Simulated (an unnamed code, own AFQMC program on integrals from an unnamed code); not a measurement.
# SiCl4+ (doublet): AFQMC on the coupled-cluster ladder, cc-pVDZ

How near does AFQMC come to the top of the ladder for SiCl4+ (doublet)?

Program: unnamed code, Gaussian basis, and an in-house AFQMC program on its integrals; all values are calculated. Level of theory: cc-pVDZ, frozen cores. These are calculated values, not measurements.

The runs, in order: PBE (unrestricted); CCSD(T) on ROHF; r2SCAN (unrestricted); PBE0 (unrestricted); B3LYP (unrestricted); wB97M-V (unrestricted); B2PLYP (unrestricted); Phaseless AFQMC, CISD trial on ROHF; CCSD(T) on UHF; CCSD(T) on UHF; MP2 on UHF; PBE (unrestricted); r2SCAN (unrestricted); PBE0 (unrestricted); B3LYP (unrestricted); wB97M-V (unrestricted); B2PLYP (unrestricted); Phaseless AFQMC, CISD trial on UHF.

18 further runs of the same task are left out: 3 that didn't finish, 15 set aside as unsound or not needed.

### 1 The system

The geometry is a PBE0/def2-TZVP stationary point (not a proven minimum) of the parent state, kept for this charge and spin.

5 atoms, charge 1, spin multiplicity 2.

Atoms are counted from 1 here; the program's logs count them from 0.

Bond lengths: Si1–Cl2 2.022 Å, Si1–Cl3 2.022 Å, Si1–Cl4 2.022 Å, Si1–Cl5 2.022 Å. Angles: Cl2–Si1–Cl3 109.5°, Cl2–Si1–Cl4 109.5°, Cl2–Si1–Cl5 109.5°, Cl3–Si1–Cl4 109.5°, Cl3–Si1–Cl5 109.5°, Cl4–Si1–Cl5 109.5°.

### 2 PBE (unrestricted)

in.yaml reads:

```yaml
crystal:
  periodic: [false, false, false]
  atoms:
    - {symbol: Si, position_ang: [0.000000, 0.000000, 0.000000]}
    - {symbol: Cl, position_ang: [1.166196, 1.168893, 1.167694]}
    - {symbol: Cl, position_ang: [-1.170996, -1.164293, 1.167486]}
    - {symbol: Cl, position_ang: [-1.164188, 1.166292, -1.172290]}
    - {symbol: Cl, position_ang: [1.168988, -1.170891, -1.162890]}
basis:
  gaussian: {orbitals: cc-pVDZ}
total_charge: 1
magnetization: {spin_polarized: true, initial_magnetization: 1}
hamiltonian: {xc: {name: PBE}}
output: {orbitals: {seedname: orbitals}}
```

Command:

```bash
$ dft run in.yaml --threads 1 --pin off --events-out ev --progress --plain --max-ram 5632MiB --backend cpu
```

Output:

```text
Functional definition: PBE
  name "PBE"
  cite "Perdew, Burke & Ernzerhof, Phys. Rev. Lett. 77, 3865 (1996) doi:10.1103/PhysRevLett.77.3865"
  parent pbe
  parameter kappa = 0.804
  parameter beta = 0.06672455060314922
  exchange = pbe_x(kappa = kappa, mu = beta*pi^2/3)
  correlation = pbe_c(beta = beta)
961 factors; integrals over basis functions are off by at most 6.3e-4 eV
mean field evaluation 1: about -57936.7970 eV, gradient 1.8e1 eV
mean field evaluation 2: about -57933.9865 eV, gradient 2.6e1 eV
mean field evaluation 4: about -57937.8449 eV, gradient 8.9e0 eV
mean field evaluation 8: about -57938.0988 eV, gradient 7.0e0 eV
mean field evaluation 16: about -57938.5384 eV, gradient 2.1e0 eV
mean field evaluation 32: about -57938.5943 eV, gradient 6.7e-5 eV
mean field evaluation 64: about -57937.7398 eV, gradient 2.2e0 eV
mean field evaluation 96: about -57937.7862 eV, gradient 3.3e-2 eV
mean field evaluation 128: about -57938.5943 eV, gradient 2.5e-6 eV
mean field evaluation 160: about -57938.5852 eV, gradient 1.8e-1 eV
mean field -57938.59434581 eV, -2129.2040700188 hartree, gradient 1.4e-6 eV, S^2 0.751226; 12 other end points of the search recorded, 0 dependent functions left out
reference -57938.59437585 eV, -2129.2040711227 hartree; 41, 40 occupied and 49, 50 virtual orbitals, 961 factors
Total energy: -57938.59437585 eV, -2129.2040711227 hartree
```

It took 38 s on 1 thread of AMD EPYC 7R13 (Zen 3), shared host; peak memory 1.9 GiB.

From the report: ⟨S²⟩ of the determinant 0.751 (pure doublet: 0.75).

### 3 CCSD(T) on ROHF

in.yaml, as its differences from that of step 2:

```diff
@@ -11,4 +11,3 @@
 total_charge: 1
-magnetization: {spin_polarized: true, initial_magnetization: 1}
-hamiltonian: {xc: {name: PBE}}
-output: {orbitals: {seedname: orbitals}}
+magnetization: {spin_polarized: false, initial_magnetization: 1}
+correlation: {method: ccsd_t, electrons: outside_noble_gas, hamiltonian_folder: ham}
```

Command:

```bash
$ dft run in.yaml --threads 1 --pin off --events-out ev --progress --plain --max-ram 16896MiB --backend cuda --devices 0, --max-vram 18GiB
```

Output, cut to the lines that bear on the results:

```text
Functional definition: HF
  name "HF"
  cite "Fock, Z. Phys. 61, 126 (1930) doi:10.1007/BF01340294"
  parent pbe
[...]
961 factors; integrals over basis functions are off by at most 6.3e-4 eV
[...]
mean field -57870.84853580 eV, -2126.7144574207 hartree, gradient 2.0e-10 eV, S^2 0.750000; 25 other end points of the search recorded, 0 dependent functions left out
[...]
determinant -57870.84853580 eV, -2126.7144574207 hartree, with singles and doubles -57888.79850303 eV, -2127.3741065495 hartree
determinant -57870.84849350 eV, -2126.7144558661 hartree, with singles and doubles -57888.79824763 eV, -2127.3740971635 hartree
determinant -57870.46128769 eV, -2126.7002263149 hartree, with singles and doubles -57888.89203301 eV, -2127.3775437129 hartree
determinant -57870.15057100 eV, -2126.6888076872 hartree, with singles and doubles -57888.83862902 eV, -2127.3755811525 hartree
[...]
determinant -57870.46128769 eV, -2126.7002263149 hartree, with singles and doubles -57888.92527825 eV, -2127.3787654529 hartree
determinant -57870.15057100 eV, -2126.6888076872 hartree, with singles and doubles -57888.85984223 eV, -2127.3763607234 hartree
determinant -57870.13062770 eV, -2126.6880747847 hartree, with singles and doubles -57888.86501441 eV, -2127.3765507977 hartree
[...]
25 core orbitals not correlated: weight in the atoms' cores, before any rotation towards them, 1.000 or more for the frozen orbitals, at most 0.000 for the correlated occupied ones
reference -57870.13062770 eV, -2126.6880747847 hartree; 16, 15 occupied and 49, 50 virtual orbitals, 961 factors
second order -17.66940952 eV of doubles, -0.08836847 eV of singles
cycle   1  -18.27360414 eV  change    -1.3e0 eV  update   8.8e-2
[...]
cycle   9  -18.73439431 eV  change   -1.0e-5 eV  update   6.1e-6
perturbative correction -0.65253376 eV, -0.0239801734 hartree
WARN: these amplitudes may be one of several solutions (largest doubles amplitude 0.03, level shift 1.40 eV)
Total energy: -57889.51755578 eV, -2127.4005312505 hartree
```

Run time: 50 s. Hardware: 1 × NVIDIA H100 80GB HBM3 with 1 thread of AMD EPYC 7R13 (Zen 3), shared host; peak host memory 1.9 GiB.

From the report: correlation -19.3869 eV; T1 0.013; largest double amplitude 0.03. The report flags that the cluster equations may have other roots.

This run also writes the integrals to the folder ham.

### 4 r2SCAN (unrestricted)

in.yaml, as its differences from that of step 3:

```diff
@@ -11,3 +11,3 @@
 total_charge: 1
-magnetization: {spin_polarized: false, initial_magnetization: 1}
-correlation: {method: ccsd_t, electrons: outside_noble_gas, hamiltonian_folder: ham}
+magnetization: {spin_polarized: true, initial_magnetization: 1}
+hamiltonian: {xc: {name: r2SCAN}}
```

Command:

```bash
$ dft run in.yaml --threads 1 --pin off --events-out ev --progress --plain --max-ram 5632MiB --backend cpu
```

Output, cut to the lines that bear on the results:

```text
Functional definition: r2SCAN
  name "r2SCAN"
  cite "Furness, Kaplan, Ning, Perdew & Sun, J. Phys. Chem. Lett. 11, 8208 (2020) doi:10.1021/acs.jpclett.0c02405"
  cite "Furness, Kaplan, Ning, Perdew & Sun, J. Phys. Chem. Lett. 11, 9248 (2020) doi:10.1021/acs.jpclett.0c03077"
  parent r2scan
[...]
961 factors; integrals over basis functions are off by at most 6.3e-4 eV
[...]
mean field -57958.94898494 eV, -2129.9520892097 hartree, gradient 2.3e-6 eV, S^2 0.752158; 10 other end points of the search recorded, 0 dependent functions left out
reference -57958.94899217 eV, -2129.9520894756 hartree; 41, 40 occupied and 49, 50 virtual orbitals, 961 factors
Total energy: -57958.94899217 eV, -2129.9520894756 hartree
```

Run time: 1.8 min. Hardware: 1 thread of AMD EPYC 7R13 (Zen 3), shared host; peak memory 1.9 GiB.

From the report: ⟨S²⟩ of the determinant 0.752 (pure doublet: 0.75).

### 5 PBE0 (unrestricted)

in.yaml, as its differences from that of step 4:

```diff
@@ -12,2 +12,3 @@
 magnetization: {spin_polarized: true, initial_magnetization: 1}
-hamiltonian: {xc: {name: r2SCAN}}
+hamiltonian: {xc: {name: PBE0}}
+output: {orbitals: {seedname: orbitals}}
```

The command is unchanged.

Output, cut to the lines that bear on the results:

```text
Functional definition: PBE0
  name "PBE0"
  cite "Adamo & Barone, J. Chem. Phys. 110, 6158 (1999) doi:10.1063/1.478522"
  cite "Perdew, Burke & Ernzerhof, Phys. Rev. Lett. 77, 3865 (1996) doi:10.1103/PhysRevLett.77.3865"
  parent pbe
[...]
961 factors; integrals over basis functions are off by at most 6.3e-4 eV
[...]
mean field -57942.90143881 eV, -2129.3623527670 hartree, gradient 2.9e-6 eV, S^2 0.754376; 10 other end points of the search recorded, 0 dependent functions left out
reference -57942.90146124 eV, -2129.3623535912 hartree; 41, 40 occupied and 49, 50 virtual orbitals, 961 factors
Total energy: -57942.90146124 eV, -2129.3623535912 hartree
```

Wall time 33 s (1 thread of AMD EPYC 7R13 (Zen 3), shared host); peak memory 1.9 GiB.

From the report: ⟨S²⟩ of the determinant 0.754 (pure doublet: 0.75).

### 6 B3LYP (unrestricted)

in.yaml, as its differences from that of step 5:

```diff
@@ -12,3 +12,2 @@
 magnetization: {spin_polarized: true, initial_magnetization: 1}
-hamiltonian: {xc: {name: PBE0}}
-output: {orbitals: {seedname: orbitals}}
+hamiltonian: {xc: {name: B3LYP}}
```

Launched as before.

Output, cut to the lines that bear on the results:

```text
Functional definition: B3LYP
  name "B3LYP"
  cite "Stephens, Devlin, Chabalowski & Frisch, J. Phys. Chem. 98, 11623 (1994) doi:10.1021/j100096a001"
  cite "Becke, Phys. Rev. A 38, 3098 (1988) doi:10.1103/PhysRevA.38.3098"
  cite "Lee, Yang & Parr, Phys. Rev. B 37, 785 (1988) doi:10.1103/PhysRevB.37.785"
  cite "Vosko, Wilk & Nusair, Can. J. Phys. 58, 1200 (1980) doi:10.1139/p80-159"
[...]
961 factors; integrals over basis functions are off by at most 6.3e-4 eV
[...]
mean field -57964.44868409 eV, -2130.1541994257 hartree, gradient 3.4e-6 eV, S^2 0.753355; 9 other end points of the search recorded, 0 dependent functions left out
reference -57964.44893128 eV, -2130.1542085098 hartree; 41, 40 occupied and 49, 50 virtual orbitals, 961 factors
Total energy: -57964.44893128 eV, -2130.1542085098 hartree
```

It took 33 s on 1 thread of AMD EPYC 7R13 (Zen 3), shared host; peak memory 1.9 GiB.

From the report: ⟨S²⟩ of the determinant 0.753 (pure doublet: 0.75).

### 7 wB97M-V (unrestricted)

in.yaml, as its differences from that of step 6:

```diff
@@ -12,2 +12,3 @@
 magnetization: {spin_polarized: true, initial_magnetization: 1}
-hamiltonian: {xc: {name: B3LYP}}
+hamiltonian: {xc: {name: wB97M-V}}
+output: {orbitals: {seedname: orbitals}}
```

The command is unchanged.

Output, cut to the lines that bear on the results:

```text
Functional definition: wB97M-V
  name "wB97M-V"
  cite "Mardirossian & Head-Gordon, J. Chem. Phys. 144, 214110 (2016) doi:10.1063/1.4952647"
  cite "Becke, J. Chem. Phys. 107, 8554 (1997) doi:10.1063/1.475007"
  cite "Vydrov & Van Voorhis, J. Chem. Phys. 133, 244103 (2010) doi:10.1063/1.3521275"
  # Of w^i u^j: cxij and so on, Table III.
[...]
  gx(w, u) = 1 - cx + cx01*u + cx10*w
  gss(w, u) = css00 + css04*u^4 + css10*w + css20*w^2 + css43*w^4*u^3
  gos(w, u) = cos00 + cos10*w + (cos20 + cos21*u)*w^2 + (cos60 + cos61*u)*w^6
[...]
      + integral(e_c_pw_mod_opposite_spin*gos(b97_w_opposite, b97_u_opposite)) + vv10(b, c)
961 factors; integrals over basis functions are off by at most 6.3e-4 eV
225 factors; integrals over basis functions are off by at most 4.2e-6 eV
[...]
mean field -57959.52926807 eV, -2129.9734142218 hartree, gradient 3.5e-6 eV, S^2 0.755597; 6 other end points of the search recorded, 0 dependent functions left out
reference -57959.52929975 eV, -2129.9734153857 hartree; 41, 40 occupied and 49, 50 virtual orbitals, 961 factors
Total energy: -57959.52929975 eV, -2129.9734153857 hartree
```

Wall time 94 s (1 thread of AMD EPYC 7R13 (Zen 3), shared host); peak memory 1.9 GiB.

From the report: ⟨S²⟩ of the determinant 0.756 (pure doublet: 0.75).

### 8 B2PLYP (unrestricted)

in.yaml, as its differences from that of step 7:

```diff
@@ -12,3 +12,3 @@
 magnetization: {spin_polarized: true, initial_magnetization: 1}
-hamiltonian: {xc: {name: wB97M-V}}
-output: {orbitals: {seedname: orbitals}}
+hamiltonian: {xc: {name: B2PLYP}}
+correlation: {electrons: outside_noble_gas}
```

Launched as before.

Output, cut to the lines that bear on the results:

```text
Functional definition: B2PLYP
  name "B2PLYP"
  cite "Grimme, J. Chem. Phys. 124, 034108 (2006) doi:10.1063/1.2148954"
  cite "Becke, Phys. Rev. A 38, 3098 (1988) doi:10.1103/PhysRevA.38.3098"
  cite "Lee, Yang & Parr, Phys. Rev. B 37, 785 (1988) doi:10.1103/PhysRevB.37.785"
[...]
961 factors; integrals over basis functions are off by at most 6.3e-4 eV
[...]
mean field -57937.32832126 eV, -2129.1575444746 hartree, gradient 2.8e-6 eV, S^2 0.762772; 8 other end points of the search recorded, 0 dependent functions left out
25 core orbitals not correlated: weight in the atoms' cores, before any rotation towards them, 1.000 or more for the frozen orbitals, at most 0.000 for the correlated occupied ones
reference -57937.32847871 eV, -2129.1575502609 hartree; 16, 15 occupied and 49, 50 virtual orbitals, 961 factors
second order -21.34445642 eV of doubles, -0.00000000 eV of singles
Total energy: -57943.09148195 eV, -2129.3693367235 hartree
```

It took 65 s on 1 thread of AMD EPYC 7R13 (Zen 3), shared host; peak memory 1.9 GiB.

From the report: ⟨S²⟩ of the determinant 0.763 (pure doublet: 0.75).

### 9 Phaseless AFQMC, CISD trial on ROHF

It reads the integrals that the CCSD(T) run on this determinant wrote.

Command:

```bash
$ afqmc ham --method phaseless --trial cisd --walkers 4000 --populations 20 --least-time 60 --time-step 0.005 --steps-per-block 50 --equilibration-blocks 28 --max-blocks 4000 --target-error 0.00034 --factor-cut 1e-05 --start spin_pure --seed 1487 --release-times 0.21,0.42,0.63,0.9 --release-step 0.03 --release-every 5 --taylor-order 6
```

Output:

```text
orbitals 65  electrons 16 15  factors 508 of 961
reference energy -2126.68807478 Eh
CCSD correlation -0.68847604 Eh in 10 cycles, weight of the determinant in the CISD state 0.7581
energy of the start -2127.376545 Eh
 block  time / (1/Eh)  mean weight  energy / Eh
     1     0.250  0.9990  -2127.341094
     2     0.500  0.9999  -2127.353210
     3     0.750  1.0000  -2127.367039
     4     1.000  1.0003  -2127.377639
     5     1.250  1.0002  -2127.386351
     6     1.500  1.0008  -2127.389587
     7     1.750  1.0002  -2127.392246
     8     2.000  1.0002  -2127.398089
     9     2.250  1.0000  -2127.398693
    10     2.500  1.0000  -2127.400739
    11     2.750  0.9999  -2127.398050
    12     3.000  1.0000  -2127.400631
    13     3.250  0.9998  -2127.400799
    14     3.500  1.0001  -2127.401131
    15     3.750  1.0004  -2127.403683
    16     4.000  1.0002  -2127.401399
    17     4.250  1.0000  -2127.400092
    18     4.500  0.9998  -2127.402364
    19     4.750  1.0003  -2127.402734
    20     5.000  1.0003  -2127.399154
    21     5.250  1.0002  -2127.400347
    22     5.500  0.9999  -2127.399891
    23     5.750  1.0004  -2127.401624
    24     6.000  0.9999  -2127.402264
    25     6.250  0.9997  -2127.402482
    26     6.500  1.0004  -2127.399357
    27     6.750  0.9997  -2127.398582
    28     7.000  1.0002  -2127.400975
    29     7.250  1.0001  -2127.400337
    30     7.500  1.0000  -2127.400695
    31     7.750  1.0004  -2127.400563
    32     8.000  0.9992  -2127.401242
    33     8.250  1.0004  -2127.402297
    34     8.500  0.9997  -2127.398657
    35     8.750  1.0002  -2127.401086
    36     9.000  1.0002  -2127.401835
    37     9.250  1.0003  -2127.401332
    38     9.500  1.0001  -2127.402150
    39     9.750  0.9996  -2127.400964
    40    10.000  1.0004  -2127.400344
    41    10.250  0.9997  -2127.400440
    42    10.500  0.9997  -2127.398935
    43    10.750  0.9998  -2127.399771
    44    11.000  0.9996  -2127.399338
    45    11.250  1.0001  -2127.399300
    46    11.500  0.9999  -2127.400198
    47    11.750  1.0004  -2127.399723
    48    12.000  0.9997  -2127.400381
    49    12.250  0.9994  -2127.400662
    50    12.500  0.9995  -2127.398972
    51    12.750  1.0000  -2127.397903
    52    13.000  1.0005  -2127.398266
    53    13.250  1.0000  -2127.398069
    54    13.500  0.9998  -2127.397542
    55    13.750  1.0000  -2127.398262
    56    14.000  1.0002  -2127.400215
    57    14.250  1.0000  -2127.402771
    58    14.500  1.0006  -2127.404169
    59    14.750  0.9999  -2127.401057
    60    15.000  0.9998  -2127.399698
    61    15.250  0.9997  -2127.398769
    62    15.500  0.9994  -2127.398147
    63    15.750  1.0000  -2127.397180
    64    16.000  1.0001  -2127.398857
    65    16.250  0.9994  -2127.397484
    66    16.500  1.0001  -2127.395442
    67    16.750  0.9997  -2127.395977
    68    17.000  0.9998  -2127.398874
    69    17.250  0.9993  -2127.396303
    70    17.500  1.0004  -2127.396837
    71    17.750  1.0000  -2127.396743
    72    18.000  1.0001  -2127.398032
    73    18.250  1.0000  -2127.396965
    74    18.500  1.0001  -2127.395954
    75    18.750  1.0001  -2127.396871
    76    19.000  1.0005  -2127.399838
error from the spread of 20 populations
released: time / (1/Eh)  energy / Eh  error  mean overlap
  0.21  -2127.400370  0.000381  1.0044
  0.42  -2127.401748  0.000477  1.0019
  0.63  -2127.401618  0.000469  1.0078
  0.90  -2127.403341  0.000726  0.9975
energy -2127.399280 +/- 0.000396 Eh
```

Energy -57889.4835 ± 0.0108 eV. Caveats: constraint bias not in the error; other roots.

### 10 CCSD(T) on UHF

in.yaml, as its differences from that of step 8:

```diff
@@ -12,3 +12,2 @@
 magnetization: {spin_polarized: true, initial_magnetization: 1}
-hamiltonian: {xc: {name: B2PLYP}}
-correlation: {electrons: outside_noble_gas}
+correlation: {method: ccsd_t, electrons: outside_noble_gas, hamiltonian_folder: ham}
```

Command:

```bash
$ dft run in.yaml --threads 1 --pin off --events-out ev --progress --plain --max-ram 16896MiB --backend cuda --devices 0, --max-vram 18GiB
```

Output, cut to the lines that bear on the results:

```text
Functional definition: HF
  name "HF"
  cite "Fock, Z. Phys. 61, 126 (1930) doi:10.1007/BF01340294"
  parent pbe
[...]
961 factors; integrals over basis functions are off by at most 6.3e-4 eV
[...]
mean field -57870.97589101 eV, -2126.7191376383 hartree, gradient 9.1e-10 eV, S^2 0.759669; 28 other end points of the search recorded, 0 dependent functions left out
determinant -57870.97589101 eV, -2126.7191376383 hartree, with singles and doubles -57888.80243551 eV, -2127.3742510653 hartree
determinant -57870.97552722 eV, -2126.7191242692 hartree, with singles and doubles -57888.80131413 eV, -2127.3742098556 hartree
determinant -57870.73907729 eV, -2126.7104348947 hartree, with singles and doubles -57888.88612633 eV, -2127.3773266465 hartree
determinant -57870.52091856 eV, -2126.7024177091 hartree, with singles and doubles -57888.92698979 eV, -2127.3788283509 hartree
[...]
determinant -57870.52091856 eV, -2126.7024177091 hartree, with singles and doubles -57888.92731318 eV, -2127.3788402352 hartree
determinant -57870.34076343 eV, -2126.6957971303 hartree, with singles and doubles -57888.86562012 eV, -2127.3765730571 hartree
determinant -57870.30538481 eV, -2126.6944969901 hartree, with singles and doubles -57888.87461614 eV, -2127.3769036548 hartree
25 core orbitals not correlated: weight in the atoms' cores, before any rotation towards them, 1.000 or more for the frozen orbitals, at most 0.000 for the correlated occupied ones
reference -57870.52091861 eV, -2126.7024177111 hartree; 16, 15 occupied and 49, 50 virtual orbitals, 961 factors
second order -17.23671976 eV of doubles, -0.00000000 eV of singles
cycle   1  -17.88958235 eV  change    -1.5e0 eV  update   9.0e-2
[...]
cycle   9  -18.40640136 eV  change   -1.1e-5 eV  update   8.7e-6
perturbative correction -0.59458986 eV, -0.0218507745 hartree
WARN: these amplitudes may be one of several solutions (largest doubles amplitude 0.03, level shift 1.72 eV)
Total energy: -57889.52190984 eV, -2127.4006912593 hartree
```

It took 40 s on 1 × NVIDIA H100 80GB HBM3 with 1 thread of AMD EPYC 7R13 (Zen 3), shared host; peak host memory 1.9 GiB.

From the report: ⟨S²⟩ of the determinant 0.784 (pure doublet: 0.75); correlation -19.0010 eV; T1 0.012; largest double amplitude 0.03. The report flags that the cluster equations may have other roots.

This run also writes the integrals to the folder ham.

(Part 1 of 2 ends here.)
